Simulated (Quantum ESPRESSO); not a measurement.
# SnAs in Quantum ESPRESSO: the effect of target pressure

SnAs:

```
Sn As
1.0
     0.00000    2.84050    2.84050
     2.84050    0.00000    2.84050
     2.84050    2.84050    0.00000
Sn As
1 1
Cartesian
  0.0000 0.0000 0.0000
  2.8405 2.8405 2.8405
```

Alike in all runs:

| Item | Value |
| --- | --- |
| Program | Quantum ESPRESSO 7.5 |
| Task | relaxation of cell and atoms |
| Functional | PBEsol |
| Potentials or basis | SSSP 1.3 efficiency PBE |
| Cutoff | 939 eV |
| Density cutoff | 7510 eV |
| k mesh | 8 × 8 × 8 |
| Occupations | fermi-dirac, width 0.05 eV |
| Spin | no spin polarisation |

Each run relaxes the cell or the atoms first.

```csv
target pressure,relaxed volume (Å³/atom)
0 GPa,23.40
2 GPa,22.79
5 GPa,22.02
10 GPa,?
20 GPa,19.54
30 GPa,18.48
```

Task: What does the run with target pressure 10 GPa give?

Result: Relaxed volume 21.00 Å³/atom.

Worked out: In Murnaghan's law V^(-B') rises as a straight line in P. The other rows fit best with B' = 4.4, V0 = 23.39 Å³/atom and B0 = 73 GPa, which gives 21.01 Å³/atom at 10 GPa, against the run's 21.00.

Caveats: the potentials were made for another functional, which shifts forces and pressure; the volume moved by over 15 % at a fixed basis, so the end points are rough (some runs).

Runs at the PBE level aren't shown here.

Cost: 6 timed runs behind this (PBEsol cell relaxation; inputs of 2 atoms) needed 94 s to 2.4 min of wall time each (median 2.1 min), on one thread of Arm Neoverse V2. Launch command: `OMP_NUM_THREADS=1 pw.x -in pw.in > pw.out`. The hosts were shared with other jobs.
